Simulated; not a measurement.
# Sr: single points about a listed cell

A set of self-consistent runs on Sr under random distortions, further strains and shifts, swapped elements, distortions that keep the symmetry, other functionals, to map its energy surface near the listed cell.

Computed with an electronic-structure code (DFT PBE, scalar-relativistic, plane waves, PAW, unless a step's input says otherwise).

## (1) The structure to begin with

The structure is hexagonal, space group P6/mmm (No. 191). Conventional cell: a = 10.988 Å, b = 10.988 Å, c = 4.421 Å, α = 90.00°, β = 90.00°, γ = 120.00°. Sr (site symmetry 6/mmm) is surrounded by 2 Sr at 4.42 Å.

Coordinates:

```
Sr
1.0
    10.98763    0.00000    0.00000
    -5.49381    9.51557    0.00000
     0.00000    0.00000    4.42111
Sr
1
Direct
  0.00000 0.00000 0.00000
```

The structure comes from the Materials Project (structure only).

## (2) A change within the space group

What differs from the listed cell: strain xx, yy, zz, yz, xz, xy = -0.1, -0.1, +2.9, +0.0, +0.0, +0.0 %.

File input.yaml:

```yaml
crystal:
  lattice:
    - [10.9747744387, 0.0, 0.0]
    - [-5.4873872194, 9.5044334647, 0.0]
    - [0.0, 0.0, 4.5485725664]
  atoms:
    - { symbol: Sr, position: [0.0, 0.0, 0.0] }
basis:
  ecutwfc: 420
kpoints:
  mp_grid: { grid: [6, 6, 8] }
hamiltonian:
  xc: pbe
scf:
  occupations: { method: gaussian, width: 0.05 }
output:
  forces: true
  stress: true
  eigenvalues: true
```

The run is started by

```console
> dft run input.yaml --threads 1 --pin off --max-ram 1331MiB --backend cpu --events-out ev --progress --plain --runs-dir out
```

The program printed (excerpt; [...] marks lines left out):

```text
Warning: RAYON_NUM_THREADS=1 ignored (pool sized by the plan → 1); use --threads N
[...]
Pseudopotentials: kind: paw
Pseudopotential: Sr, paw, valence charge 10, recommended cutoff 420 eV (normal), Sr.paw
Functional definition: PBE
[...]
Crystal: 1 atoms, lattice volume = 474.457 Å³
Basis set: ecut = 420 eV, 9303 PW (Γ), exchange–correlation on 150×150×64 points (8 copies of the dense FFT grid, shifted against one another)
Bands: 9, of which v1, the nominal top of the filled ones, is band 5 counted from 1 (4 counted from 0)
Symmetry: 24 space group operations
Space group: P6/mmm (ITA 191), of the structure as read, at distance tolerance 7.8e-5 Å
k-points: 35 of 288
[...]
SCF iter   1: F=—  HF=-3542.839311 eV  |F-HF|=—  |Δ(HF+E_count)|=         —  Δρ=6.08e-4  dr2=2.84e-3  ethr=1.77e-3  ⟨swp⟩=9.1  Hψ=3309  notcnv=0
[...]
SCF iter   7: F=-3542.842484 eV  HF=-3542.842484 eV  |F-HF|=1.81e-8  |Δ(HF+E_count)|=   3.54e-8  Δρ=1.62e-6  dr2=4.30e-8  ethr=1.00e-9  ⟨swp⟩=7.1  Hψ=1795  notcnv=0
[...]
SCF converged after 7 iterations
Free energy (F): -3542.842484 eV
[...]
E sigma→0 (E₀):  -3542.842484 eV
Fermi energy:    -1.165918 eV
[...]
--- Forces (eV/Å), atoms counted from 1 ---
  atom   1  Sr     0.00000000     0.00000000     0.00000000
[...]
--- Stress (GPa, compression-positive) ---
       -0.001110       0.000000       0.000000
        0.000000      -0.001110       0.000000
        0.000000       0.000000      -0.001531
  P = ⅓ Tr σ = -0.0013 GPa (-0.013 kbar)
--- Band table (eV; the first three rows and the last of 35) ---
  k-point 0: bands = ["-39.5403", "-21.5070", "-21.5070", "-21.3775", "-3.2490", "-0.6669", "-0.6289", "-0.6289", "-0.2935"]
[...]
```

Run time: 18 s. Hardware: 1 thread of an x86-64 CPU, shared host; peak memory 0.6 GiB.

## (3) A change within the space group


Edit input.yaml of step 2 so:

```diff
@@ -2,5 +2,5 @@
   lattice:
-    - [10.9747744387, 0.0, 0.0]
-    - [-5.4873872194, 9.5044334647, 0.0]
-    - [0.0, 0.0, 4.5485725664]
+    - [10.6569023038, 0.0, 0.0]
+    - [-5.3284511519, 9.2291481207, 0.0]
+    - [0.0, 0.0, 4.3543531202]
   atoms:
```

The run is started by

```console
> dft run input.yaml --threads 1 --pin off --max-ram 1331MiB --backend cpu --events-out ev --progress --plain --runs-dir out
```

The program printed (excerpt; [...] marks lines left out):

```text
Warning: RAYON_NUM_THREADS=1 ignored (pool sized by the plan → 1); use --threads N
[...]
[... 3 set-up lines as earlier in the session ...]
[...]
Crystal: 1 atoms, lattice volume = 428.269 Å³
Basis set: ecut = 420 eV, 8385 PW (Γ), exchange–correlation on 144×144×60 points (8 copies of the dense FFT grid, shifted against one another)
Bands: 9, of which v1, the nominal top of the filled ones, is band 5 counted from 1 (4 counted from 0)
[... 1 set-up line as earlier in the session ...]
Space group: P6/mmm (ITA 191), of the structure as read, at distance tolerance 7.5e-5 Å
k-points: 35 of 288
[...]
SCF iter   1: F=—  HF=-3542.829281 eV  |F-HF|=—  |Δ(HF+E_count)|=         —  Δρ=7.19e-4  dr2=3.18e-3  ethr=1.77e-3  ⟨swp⟩=8.9  Hψ=3200  notcnv=0
[...]
SCF iter   7: F=-3542.831887 eV  HF=-3542.831887 eV  |F-HF|=2.18e-8  |Δ(HF+E_count)|=   4.03e-8  Δρ=1.95e-6  dr2=5.09e-8  ethr=1.00e-9  ⟨swp⟩=7.2  Hψ=1784  notcnv=0
[...]
SCF converged after 7 iterations
Free energy (F): -3542.831887 eV
[...]
E sigma→0 (E₀):  -3542.831886 eV
Entropy (-TS):   -0.000002 eV (-0.002 meV/atom)
Fermi energy:    -0.947065 eV
[...]
--- Forces (eV/Å), atoms counted from 1 ---
  atom   1  Sr     0.00000000    -0.00000000     0.00000000
[...]
--- Stress (GPa, compression-positive) ---
       -0.001670      -0.000000      -0.000000
        0.000000      -0.001670      -0.000000
       -0.000000      -0.000000       0.198571
  P = ⅓ Tr σ = 0.0651 GPa (0.651 kbar)
--- Band table (eV; the first three rows and the last of 35) ---
  k-point 0: bands = ["-39.3405", "-21.3160", "-21.3160", "-21.1628", "-3.2246", "-0.6102", "-0.5394", "-0.5394", "-0.1923"]
[...]
```

Run time: 15 s. Hardware: 1 thread of an x86-64 CPU, shared host; peak memory 0.56 GiB.

## (4) Another functional, on a distorted cell: LDA

The change: strain xx, yy, zz, yz, xz, xy = -2.1, -2.1, -2.1, +0.0, +0.0, +0.0 %.

File input.yaml:

```yaml
crystal:
  lattice:
    - [10.7528243134, 0.0, 0.0]
    - [-5.3764121567, 9.3122190178, 0.0]
    - [0.0, 0.0, 4.3266327485]
  atoms:
    - { symbol: Sr, position: [0.0, 0.0, 0.0] }
basis:
  ecutwfc: 420
kpoints:
  mp_grid: { grid: [6, 6, 8] }
hamiltonian:
  xc: lda
scf:
  occupations: { method: gaussian, width: 0.05 }
output:
  forces: true
  stress: true
  eigenvalues: true
```

The run is started by

```console
> dft run input.yaml --threads 1 --pin off --max-ram 1331MiB --backend cpu --events-out ev --progress --plain --runs-dir out
```

The program printed (excerpt; [...] marks lines left out):

```text
Warning: RAYON_NUM_THREADS=1 ignored (pool sized by the plan → 1); use --threads N
[...]
[... 2 set-up lines as earlier in the session ...]
Functional definition: SPW92
[...]
Crystal: 1 atoms, lattice volume = 433.237 Å³
Basis set: ecut = 420 eV, 8433 PW (Γ)
Bands: 9, of which v1, the nominal top of the filled ones, is band 5 counted from 1 (4 counted from 0)
[... 1 set-up line as earlier in the session ...]
Space group: P6/mmm (ITA 191), of the structure as read, at distance tolerance 7.6e-5 Å
k-points: 35 of 288
[...]
SCF iter   1: F=—  HF=-3442.712639 eV  |F-HF|=—  |Δ(HF+E_count)|=         —  Δρ=1.50e-3  dr2=8.84e-3  ethr=1.77e-3  ⟨swp⟩=8.7  Hψ=3242  notcnv=0
[...]
SCF iter   6: F=-3442.713209 eV  HF=-3442.713209 eV  |F-HF|=6.06e-8  |Δ(HF+E_count)|=   2.13e-6  Δρ=2.14e-6  dr2=2.72e-8  ethr=1.00e-9  ⟨swp⟩=6.6  Hψ=2204  notcnv=0
[...]
SCF converged after 6 iterations
Free energy (F): -3442.713209 eV
[...]
E sigma→0 (E₀):  -3442.713209 eV
Fermi energy:    -1.080730 eV
[...]
--- Forces (eV/Å), atoms counted from 1 ---
  atom   1  Sr    -0.00000000    -0.00000000     0.00000000
[...]
--- Stress (GPa, compression-positive) ---
       -0.001467       0.000000       0.000000
       -0.000000      -0.001467       0.000000
        0.000000       0.000000       0.106893
  P = ⅓ Tr σ = 0.0347 GPa (0.347 kbar)
--- Band table (eV; the first three rows and the last of 35) ---
  k-point 0: bands = ["-39.4152", "-21.4049", "-21.4049", "-21.2618", "-3.4059", "-0.7874", "-0.6614", "-0.6614", "-0.3657"]
[...]
```

Wall time 17 s (1 thread of an x86-64 CPU, shared host); peak memory 0.51 GiB.

## (5) Another functional, on a distorted cell: PBEsol

What differs from the listed cell: strain xx, yy, zz, yz, xz, xy = +3.3, +3.3, +3.3, +0.0, +0.0, +0.0 %.

File input.yaml:

```yaml
crystal:
  lattice:
    - [11.3511007651, 0.0, 0.0]
    - [-5.6755503825, 9.8303416234, 0.0]
    - [0.0, 0.0, 4.567362292]
  atoms:
    - { symbol: Sr, position: [0.0, 0.0, 0.0] }
basis:
  ecutwfc: 420
kpoints:
  mp_grid: { grid: [6, 6, 8] }
hamiltonian:
  xc: pbesol
scf:
  occupations: { method: gaussian, width: 0.05 }
output:
  forces: true
  stress: true
  eigenvalues: true
```

The run is started by

```console
> dft run input.yaml --threads 1 --pin off --max-ram 1331MiB --backend cpu --events-out ev --progress --plain --runs-dir out
```

The program printed (excerpt; [...] marks lines left out):

```text
Warning: RAYON_NUM_THREADS=1 ignored (pool sized by the plan → 1); use --threads N
[...]
[... 2 set-up lines as earlier in the session ...]
Functional definition: PBEsol
[...]
Crystal: 1 atoms, lattice volume = 509.650 Å³
Basis set: ecut = 420 eV, 9957 PW (Γ), exchange–correlation on 160×160×64 points (8 copies of the dense FFT grid, shifted against one another)
Bands: 9, of which v1, the nominal top of the filled ones, is band 5 counted from 1 (4 counted from 0)
[... 1 set-up line as earlier in the session ...]
Space group: P6/mmm (ITA 191), of the structure as read, at distance tolerance 8.0e-5 Å
k-points: 35 of 288
[...]
SCF iter   1: F=—  HF=-3490.668791 eV  |F-HF|=—  |Δ(HF+E_count)|=         —  Δρ=5.79e-4  dr2=2.17e-3  ethr=1.77e-3  ⟨swp⟩=9.5  Hψ=3382  notcnv=0
[...]
SCF iter   7: F=-3490.671797 eV  HF=-3490.671797 eV  |F-HF|=2.32e-8  |Δ(HF+E_count)|=   4.62e-8  Δρ=1.79e-6  dr2=5.62e-8  ethr=1.00e-9  ⟨swp⟩=6.9  Hψ=1766  notcnv=0
[...]
SCF converged after 7 iterations
Free energy (F): -3490.671797 eV
[...]
E sigma→0 (E₀):  -3490.671797 eV
Fermi energy:    -1.274189 eV
[...]
--- Forces (eV/Å), atoms counted from 1 ---
  atom   1  Sr     0.00000000    -0.00000000     0.00000000
[...]
--- Stress (GPa, compression-positive) ---
       -0.000528       0.000000       0.000000
        0.000000      -0.000528       0.000000
        0.000000       0.000000      -0.058405
  P = ⅓ Tr σ = -0.0198 GPa (-0.198 kbar)
--- Band table (eV; the first three rows and the last of 35) ---
  k-point 0: bands = ["-39.6138", "-21.5890", "-21.5890", "-21.4635", "-3.3442", "-0.7411", "-0.7343", "-0.7343", "-0.3821"]
[...]
```

Run time: 20 s. Hardware: 1 thread of an x86-64 CPU, shared host; peak memory 0.63 GiB.

## (6) A change within the space group

What differs from the listed cell: strain xx, yy, zz, yz, xz, xy = -1.4, -1.4, -7.4, +0.0, +0.0, +0.0 %.

File input.yaml:

```yaml
crystal:
  lattice:
    - [10.8388574561, 0.0, 0.0]
    - [-5.419428728, 9.3867259049, 0.0]
    - [0.0, 0.0, 4.0959833401]
  atoms:
    - { symbol: Sr, position: [0.0, 0.0, 0.0] }
basis:
  ecutwfc: 420
kpoints:
  mp_grid: { grid: [6, 6, 8] }
hamiltonian:
  xc: pbe
scf:
  occupations: { method: gaussian, width: 0.05 }
output:
  forces: true
  stress: true
  eigenvalues: true
  populations: true
```

The run is started by

```console
> dft run input.yaml --threads 1 --pin off --max-ram 1331MiB --backend cpu --events-out ev --progress --plain --runs-dir out
```

The program printed (excerpt; [...] marks lines left out):

```text
Warning: RAYON_NUM_THREADS=1 ignored (pool sized by the plan → 1); use --threads N
[...]
[... 3 set-up lines as earlier in the session ...]
[...]
Crystal: 1 atoms, lattice volume = 416.731 Å³
Basis set: ecut = 420 eV, 8101 PW (Γ), exchange–correlation on 150×150×60 points (8 copies of the dense FFT grid, shifted against one another)
Bands: 9, of which v1, the nominal top of the filled ones, is band 5 counted from 1 (4 counted from 0)
[... 2 set-up lines as earlier in the session ...]
k-points: 35 of 288
[...]
SCF iter   1: F=—  HF=-3542.768179 eV  |F-HF|=—  |Δ(HF+E_count)|=         —  Δρ=5.34e-4  dr2=1.03e-3  ethr=1.77e-3  ⟨swp⟩=8.2  Hψ=3210  notcnv=0
[...]
SCF iter   7: F=-3542.769678 eV  HF=-3542.769678 eV  |F-HF|=3.65e-9  |Δ(HF+E_count)|=   6.33e-8  Δρ=5.89e-7  dr2=3.71e-9  ethr=1.00e-9  ⟨swp⟩=7.5  Hψ=1764  notcnv=0
[...]
SCF converged after 7 iterations
Free energy (F): -3542.769678 eV
[...]
E sigma→0 (E₀):  -3542.767242 eV
Entropy (-TS):   -0.004873 eV (-4.873 meV/atom)
Fermi energy:    -0.815987 eV
[...]
--- Forces (eV/Å), atoms counted from 1 ---
  atom   1  Sr     0.00000000     0.00000000     0.00000000
[...]
--- Stress (GPa, compression-positive) ---
       -0.003509      -0.000000       0.000000
       -0.000000      -0.003509       0.000000
        0.000000       0.000000       0.540397
  P = ⅓ Tr σ = 0.1778 GPa (1.778 kbar)
--- Band table (eV; the first three rows and the last of 35) ---
  k-point 0: bands = ["-39.2089", "-21.1984", "-21.1984", "-21.0000", "-3.3293", "-0.6656", "-0.5945", "-0.5945", "-0.2011"]
[...]
--- Löwdin populations: 1 site ---
  site symbol       q [e]
     0     Sr      9.8327
  spilling = 0.016733 (of n_electrons = 10.000000)
```

Run time: 22 s. Hardware: 1 thread of an x86-64 CPU, shared host; peak memory 0.57 GiB.

Site by site:

```csv
atom,Löwdin electrons
Sr1,9.83
```

The Löwdin counts miss 0.17 of the 10 electrons, which the atomic orbitals do not span, so they are no charges.

[end of part 1 of 2]
